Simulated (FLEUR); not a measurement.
**Si under changes of volume**

One of the cells (20.165 Å³/atom); the others are scaled copies at fixed shape and fractional positions:

```
CELL_PARAMETERS angstrom
0.00000 2.72185 2.72185
2.72185 0.00000 2.72185
2.72185 2.72185 0.00000
ATOMIC_POSITIONS crystal
Si 0.50000 0.50000 0.50000
Si 0.75000 0.75000 0.75000
```

* Program: FLEUR MaX-R8.1 (patched build s14)
* Functional: LDA
* Potentials or basis: all-electron
* Basis: FLAPW
* Kmax: 4 1/bohr
* k mesh: 8 × 8 × 8
* Occupations: fermi-dirac, width 0.05 eV
* Spin: no spin polarisation

| volume (Å³/atom) | energy over the lowest point (meV/atom) | gap on the mesh (eV) |
| --- | --- | --- |
| 18.955 | 7.11 | 0.43 |
| 19.358 | 0.00 | 0.47 |
| 20.165 | ? | ? |
| 20.971 | 21.21 | 0.59 |
| 21.375 | 36.29 | 0.61 |

Problem. What does the run at 20.165 Å³/atom give?

Solution. Energy over the lowest point 1.78 meV/atom; gap on the mesh 0.53 eV.

Worked out: A Birch-Murnaghan fit of order 2 (a polynomial in V^(-2/3)) to the other rows has its minimum at 19.68 Å³/atom with B0 = V·E''(V) = 96 GPa. It gives 1.80 meV/atom at 20.165 Å³/atom, against the run's 1.78. A straight line through the other rows of the gap, of slope 1.5 eV per unit of ln V, gives 0.53 eV, against the run's 0.53.

Energies are extrapolated to zero smearing.

Caveats: the plane-wave cutoff is short for the semicore states, which can make moduli rough.

A mesh can miss the band edges.

Run times: 5 timed runs behind this (LDA equation of state; inputs of 2 atoms) needed 7.9 to 9.4 s of wall time each (median 8.3 s), on one thread of Intel Xeon Platinum 8488C (Sapphire Rapids). Launch command: `inpgen -f crystal.txt -profile fastHighL; fleur`. The hosts were shared, so the times are rough.
